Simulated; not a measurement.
# GeH (quartet): one geometry, many settings at distance Ge1–H2 = 2.871 Å, part 2 of 2

Gaussian basis; the settings change from run to run.

**7. MRCISD+Q(relaxed)(5,8)/cc-pVDZ**

The input, in.yaml:

```yaml
crystal:
  periodic: [false, false, false]
  atoms:
    - {symbol: Ge, position_ang: [0.000000, 0.000000, 0.000000]}
    - {symbol: H, position_ang: [0.000000, 0.000000, 2.871000]}
basis:
  gaussian: {orbitals: cc-pVDZ}
magnetization: {spin_polarized: false, initial_magnetization: 3}
correlation: {method: fic_mrcisd_q_relaxed, electrons: outside_noble_gas, active_space: {window: {electrons: 5, orbitals: 8}}}
```

The run is started by

```
$ dft run in.yaml --threads 1 --pin off --events-out ev --progress --plain --max-ram 2393MiB
```

Output:

```text
Functional definition: HF
  name "HF"
  cite "Fock, Z. Phys. 61, 126 (1930) doi:10.1007/BF01340294"
  parent pbe
  exchange = exact_x
  correlation = 0
373 factors; integrals over basis functions are off by at most 8.5e-4 eV
mean field evaluation 1: about -56484.1682 eV, gradient 6.2e0 eV
mean field evaluation 2: about -56484.1699 eV, gradient 6.2e0 eV
mean field evaluation 4: about -56485.0707 eV, gradient 3.8e-1 eV
mean field evaluation 8: about -56485.0727 eV, gradient 6.1e-5 eV
mean field evaluation 16: about -56484.7489 eV, gradient 1.4e-4 eV
mean field evaluation 32: about -56485.0456 eV, gradient 5.0e-1 eV
mean field -56485.07267997 eV, -2075.7881340315 hartree, gradient 7.0e-7 eV, S^2 3.750000; 8 other end points of the search recorded, 0 dependent functions left out
reference -56485.07267997 eV, -2075.7881340315 hartree; 18, 15 occupied and 14, 17 virtual orbitals, 373 factors
state -56486.08216837 eV, -2075.8252320460 hartree
contracted CI cycle   1: correlation 0.00000000 eV, 0.0000000000 hartree, residual 4.52e0 eV
contracted CI cycle   2: correlation -0.62428360 eV, -0.0229419992 hartree, residual 1.00e0 eV
contracted CI cycle   3: correlation -0.64781260 eV, -0.0238066739 hartree, residual 3.86e-1 eV
contracted CI cycle   4: correlation -0.65161384 eV, -0.0239463670 hartree, residual 1.07e-1 eV
contracted CI cycle   5: correlation -0.65193392 eV, -0.0239581295 hartree, residual 3.57e-2 eV
contracted CI cycle   6: correlation -0.65198161 eV, -0.0239598823 hartree, residual 1.61e-2 eV
contracted CI cycle   7: correlation -0.65199192 eV, -0.0239602613 hartree, residual 7.80e-3 eV
contracted CI cycle   8: correlation -0.65199426 eV, -0.0239603470 hartree, residual 3.06e-3 eV
contracted CI cycle   9: correlation -0.65199453 eV, -0.0239603571 hartree, residual 1.01e-3 eV
state -56486.08216837 eV, -2075.8252320460 hartree; corrected -56486.74868748 eV, -2075.8497261716 hartree
Total energy: -56486.74868748 eV, -2075.8497261716 hartree
```

Wall time 3.8 s (1 thread of AMD EPYC 9R14, shared host).

From the report: 150 determinants; active occupations 1.95, 1.00, 1.00, 0.99, 0.04, 0.01, 0.01, 0.01.

**8. CCSDT(Q) on ROHF/6-31G**

The input, in.yaml:

```yaml
crystal:
  periodic: [false, false, false]
  atoms:
    - {symbol: Ge, position_ang: [0.000000, 0.000000, 0.000000]}
    - {symbol: H, position_ang: [0.000000, 0.000000, 2.871000]}
basis:
  gaussian: {orbitals: 6-31G, point_charges: [{charge: -1.00, position_ang: [4.911, -0.634, 0.027]}]}
magnetization: {spin_polarized: false, initial_magnetization: 3}
correlation: {method: ccsdt_q, electrons: valence}
```

Same command.

Output:

```text
Functional definition: HF
  name "HF"
  cite "Fock, Z. Phys. 61, 126 (1930) doi:10.1007/BF01340294"
  parent pbe
  exchange = exact_x
  correlation = 0
443 factors; integrals over basis functions are off by at most 6.3e-8 eV
mean field evaluation 1: about -56475.9062 eV, gradient 6.3e0 eV
mean field evaluation 2: about -56475.9136 eV, gradient 6.3e0 eV
mean field evaluation 4: about -56476.8753 eV, gradient 6.1e-1 eV
mean field evaluation 8: about -56476.8777 eV, gradient 4.9e-2 eV
mean field evaluation 16: about -56475.9062 eV, gradient 6.3e0 eV
mean field evaluation 32: about -56476.8776 eV, gradient 3.0e-1 eV
mean field evaluation 64: about -56476.5238 eV, gradient 3.4e-1 eV
mean field evaluation 96: about -56476.5043 eV, gradient 2.2e0 eV
mean field evaluation 128: about -56476.5258 eV, gradient 3.1e-3 eV
mean field -56476.87774843 eV, -2075.4869758522 hartree, gradient 2.6e-6 eV, S^2 3.750000; 10 other end points of the search recorded, 0 dependent functions left out
mean field evaluation 160: about -56476.8635 eV, gradient 7.9e-1 eV
mean field evaluation 192: about -56476.6998 eV, gradient 9.1e-1 eV
determinant -56476.87774843 eV, -2075.4869758522 hartree, with singles and doubles -56481.45515676 eV, -2075.6551925057 hartree
determinant -56476.70811717 eV, -2075.4807420183 hartree, with singles and doubles -56481.27533460 eV, -2075.6485841630 hartree
determinant -56476.52576528 eV, -2075.4740407098 hartree, with singles and doubles -56481.09473853 eV, -2075.6419473800 hartree
determinant -56476.87774843 eV, -2075.4869758522 hartree, with singles and doubles -56481.45528024 eV, -2075.6551970434 hartree
determinant -56476.70811717 eV, -2075.4807420183 hartree, with singles and doubles -56481.27518208 eV, -2075.6485785579 hartree
determinant -56476.52576528 eV, -2075.4740407098 hartree, with singles and doubles -56481.09462415 eV, -2075.6419431764 hartree
mean field evaluation 224: about -56476.8353 eV, gradient 6.4e0 eV
9 core orbitals not correlated: weight in the atoms' cores, before any rotation towards them, 1.000 or more for the frozen orbitals, at most 0.000 for the correlated occupied ones
reference -56476.87774843 eV, -2075.4869758522 hartree; 9, 6 occupied and 13, 16 virtual orbitals, 443 factors
second order -4.69656894 eV of doubles, -0.01212626 eV of singles
cycle   1  -4.42588407 eV  change    2.8e-1 eV  update   4.5e-2
cycle   2  -4.61791964 eV  change   -1.9e-1 eV  update   1.9e-2
cycle   3  -4.62069690 eV  change   -2.8e-3 eV  update   8.0e-3
cycle   4  -4.61382247 eV  change    6.9e-3 eV  update   3.2e-3
cycle   5  -4.61731356 eV  change   -3.5e-3 eV  update   2.3e-3
cycle   6  -4.61801021 eV  change   -7.0e-4 eV  update   1.4e-3
cycle   7  -4.61751191 eV  change    5.0e-4 eV  update   7.3e-4
cycle   8  -4.61792488 eV  change   -4.1e-4 eV  update   3.7e-4
cycle   9  -4.61798192 eV  change   -5.7e-5 eV  update   2.0e-4
cycle  10  -4.61781178 eV  change    1.7e-4 eV  update   1.3e-4
cycle  11  -4.61795614 eV  change   -1.4e-4 eV  update   8.9e-5
cycle  12  -4.61796979 eV  change   -1.4e-5 eV  update   6.9e-5
cycle  13  -4.61792736 eV  change    4.2e-5 eV  update   6.1e-5
cycle  14  -4.61795717 eV  change   -3.0e-5 eV  update   5.7e-5
cycle  15  -4.61794635 eV  change    1.1e-5 eV  update   5.4e-5
cycle  16  -4.61793456 eV  change    1.2e-5 eV  update   4.4e-5
cycle  17  -4.61795919 eV  change   -2.5e-5 eV  update   3.2e-5
cycle  18  -4.61794069 eV  change    1.9e-5 eV  update   1.5e-5
cycle  19  -4.61793898 eV  change    1.7e-6 eV  update   7.6e-6
cycle  20  -4.61794481 eV  change   -5.8e-6 eV  update   5.1e-6
cycle  21  -4.61794214 eV  change    2.7e-6 eV  update   3.7e-6
cycle  22  -4.61794491 eV  change   -2.8e-6 eV  update   2.6e-6
cycle  23  -4.61794671 eV  change   -1.8e-6 eV  update   1.5e-6
perturbative correction 0.00098747 eV, 0.0000362887 hartree
Total energy: -56481.49470768 eV, -2075.6566459749 hartree
```

It took 6 s on 1 thread of AMD EPYC 9R14, shared host.

From the report: correlation -4.6170 eV; T1 0.007; largest double amplitude 0.07.

**9. CCSDT on ROHF/STO-3G**

The input, in.yaml:

```yaml
crystal:
  periodic: [false, false, false]
  atoms:
    - {symbol: Ge, position_ang: [0.000000, 0.000000, 0.000000]}
    - {symbol: H, position_ang: [0.000000, 0.000000, 2.871000]}
basis:
  gaussian: {orbitals: STO-3G}
magnetization: {spin_polarized: false, initial_magnetization: 3}
correlation: {method: ccsdt, electrons: outside_noble_gas}
accuracy: high
```

The command is unchanged.

Output:

```text
Functional definition: HF
  name "HF"
  cite "Fock, Z. Phys. 61, 126 (1930) doi:10.1007/BF01340294"
  parent pbe
  exchange = exact_x
  correlation = 0
201 factors; integrals over basis functions are off by at most 1.6e-8 eV
mean field evaluation 1: about -55840.2109 eV, gradient 4.2e0 eV
mean field evaluation 2: about -55840.2254 eV, gradient 4.2e0 eV
mean field evaluation 4: about -55840.5855 eV, gradient 2.0e-1 eV
mean field evaluation 8: about -55840.5858 eV, gradient 7.3e-6 eV
mean field evaluation 16: about -55840.3963 eV, gradient 2.8e-3 eV
mean field evaluation 32: about -55840.5858 eV, gradient 4.1e-2 eV
mean field evaluation 64: about -55840.3716 eV, gradient 2.4e-3 eV
mean field -55840.58581391 eV, -2052.1036785526 hartree, gradient 1.3e-8 eV, S^2 3.750000; 7 other end points of the search recorded, 0 dependent functions left out
mean field evaluation 96: about -55840.3964 eV, gradient 5.9e-3 eV
determinant -55840.58581391 eV, -2052.1036785526 hartree, with singles and doubles -55840.94212579 eV, -2052.1167727728 hartree
determinant -55840.39627558 eV, -2052.0967131475 hartree, with singles and doubles -55840.75309038 eV, -2052.1098258497 hartree
determinant -55840.58581391 eV, -2052.1036785526 hartree, with singles and doubles -55840.94616136 eV, -2052.1169210774 hartree
determinant -55840.39627558 eV, -2052.0967131475 hartree, with singles and doubles -55840.75340740 eV, -2052.1098374999 hartree
14 core orbitals not correlated, not the lowest: weight in the atoms' cores, before any rotation towards them, 0.984 or more for the frozen orbitals, at most 0.010 for the correlated occupied ones
reference -55840.58581391 eV, -2052.1036785526 hartree; 4, 1 occupied and 1, 4 virtual orbitals, 201 factors
second order -0.19650519 eV of doubles, -0.00036627 eV of singles
cycle   1  -0.28566361 eV  change   -8.9e-2 eV  update   3.5e-2
cycle   2  -0.35646674 eV  change   -7.1e-2 eV  update   1.6e-2
cycle   3  -0.35555355 eV  change    9.1e-4 eV  update   3.2e-3
cycle   4  -0.36231863 eV  change   -6.8e-3 eV  update   1.7e-3
cycle   5  -0.35631288 eV  change    6.0e-3 eV  update   8.2e-4
cycle   6  -0.36662440 eV  change   -1.0e-2 eV  update   9.0e-4
cycle   7  -0.35510851 eV  change    1.2e-2 eV  update   1.4e-3
cycle   8  -0.35985455 eV  change   -4.7e-3 eV  update   1.1e-3
cycle   9  -0.36043963 eV  change   -5.9e-4 eV  update   1.1e-4
cycle  10  -0.36035144 eV  change    8.8e-5 eV  update   1.9e-5
cycle  11  -0.36035176 eV  change   -3.1e-7 eV  update   9.9e-8
cycle  12  -0.36035166 eV  change    9.4e-8 eV  update   1.6e-8
cycle  13  -0.36035170 eV  change   -4.2e-8 eV  update   1.2e-8
cycle  14  -0.36035174 eV  change   -3.6e-8 eV  update   2.9e-8
cycle  15  -0.36035177 eV  change   -3.0e-8 eV  update   1.2e-8
cycle  16  -0.36035177 eV  change    3.7e-9 eV  update   1.1e-9
cycle  17  -0.36035177 eV  change  -7.5e-10 eV  update  3.4e-10
cycle  18  -0.36035177 eV  change   4.8e-10 eV  update  2.6e-10
Total energy: -55840.94616568 eV, -2052.1169212358 hartree
```

Run time: 0.45 s. Hardware: 1 thread of AMD EPYC 9R14, shared host.

From the report: correlation -0.3604 eV; T1 0.007; largest double amplitude 0.10.

**10. MP2 on UHF/cc-pVTZ**

The input, in.yaml:

```yaml
crystal:
  periodic: [false, false, false]
  atoms:
    - {symbol: Ge, position_ang: [0.000000, 0.000000, 0.000000]}
    - {symbol: H, position_ang: [0.000000, 0.000000, 2.871000]}
basis:
  gaussian: {orbitals: cc-pVTZ}
magnetization: {spin_polarized: true, initial_magnetization: 3}
hamiltonian: {pseudopotentials: {relativity: scalar}}
correlation: {method: mp2, electrons: valence}
accuracy: high
```

Launched as before.

Output:

```text
Functional definition: HF
  name "HF"
  cite "Fock, Z. Phys. 61, 126 (1930) doi:10.1007/BF01340294"
  parent pbe
  exchange = exact_x
  correlation = 0
672 factors; integrals over basis functions are off by at most 4.2e-9 eV
mean field evaluation 1: about -56952.4593 eV, gradient 6.1e0 eV
mean field evaluation 2: about -56952.4655 eV, gradient 6.1e0 eV
mean field evaluation 4: about -56953.2642 eV, gradient 8.6e-1 eV
mean field evaluation 8: about -56953.2689 eV, gradient 1.6e-3 eV
mean field evaluation 16: about -56947.0718 eV, gradient 1.1e1 eV
mean field evaluation 32: about -56952.9438 eV, gradient 1.4e-4 eV
mean field evaluation 64: about -56952.9438 eV, gradient 1.4e-4 eV
mean field -56953.26889256 eV, -2092.9940274895 hartree, gradient 2.6e-8 eV, S^2 3.760329; 9 other end points of the search recorded, 0 dependent functions left out
9 core orbitals not correlated: weight in the atoms' cores, before any rotation towards them, 1.000 or more for the frozen orbitals, at most 0.000 for the correlated occupied ones
reference -56953.26889256 eV, -2092.9940274895 hartree; 9, 6 occupied and 39, 42 virtual orbitals, 672 factors
second order -3.34682935 eV of doubles, -0.00000000 eV of singles
Total energy: -56956.61572191 eV, -2093.1170211996 hartree
Relativity: scalar
```

It took 1.4 s on 1 thread of AMD EPYC 9R14, shared host.

From the report: ⟨S²⟩ of the determinant 3.760 (pure quartet: 3.75).

**11. The runs in one table**

| level | correlated | functions | energy (eV) | time |
| --- | --- | --- | --- | --- |
| CASSCF(5,7)/6-31G |  | 31 | -56477.3773 | 1.2 s |
| CCSDT(Q)/B on ROHF/6-31G* | outside noble gas | 37 | -56479.7777 | 2.5 s |
| CCSDT(Q)/B on ROHF/STO-3G | outside noble gas | 19 | -55840.9462 | 0.48 s |
| CCSDT(Q)/B on ROHF/cc-pVTZ-DK | outside noble gas | 57 | -57079.5025 | 6.5 s |
| CCSD on ROHF/x2c-TZVPPall | valence | 62 | -57082.7829 | 1.5 s |
| MRCISD+Q(relaxed)(5,8)/cc-pVDZ | outside noble gas | 32 | -56486.7487 | 3.8 s |
| CCSDT(Q) on ROHF/6-31G (beside a point charge) | valence | 31 | -56481.4947 | 6 s |
| CCSDT on ROHF/STO-3G | outside noble gas | 19 | -55840.9462 | 0.45 s |
| MP2 on UHF/cc-pVTZ (relativity set) | valence | 57 | -56956.6157 | 1.4 s |

**12. What came out**

What follows sums up all 2 parts.

| quantity | value |
| --- | --- |
| runs | 9 |
| quickest | CCSDT on ROHF/STO-3G, 0.45 s |
| slowest | CCSDT(Q)/B on ROHF/cc-pVTZ-DK, 6.5 s |

**Reading.** Total energies in different bases, with other cores or another treatment of relativity can't be set against each other. CCSDT(Q)/B on ROHF/cc-pVTZ-DK took 14 times as long as CCSDT on ROHF/STO-3G; the jobs differ in more than the method.
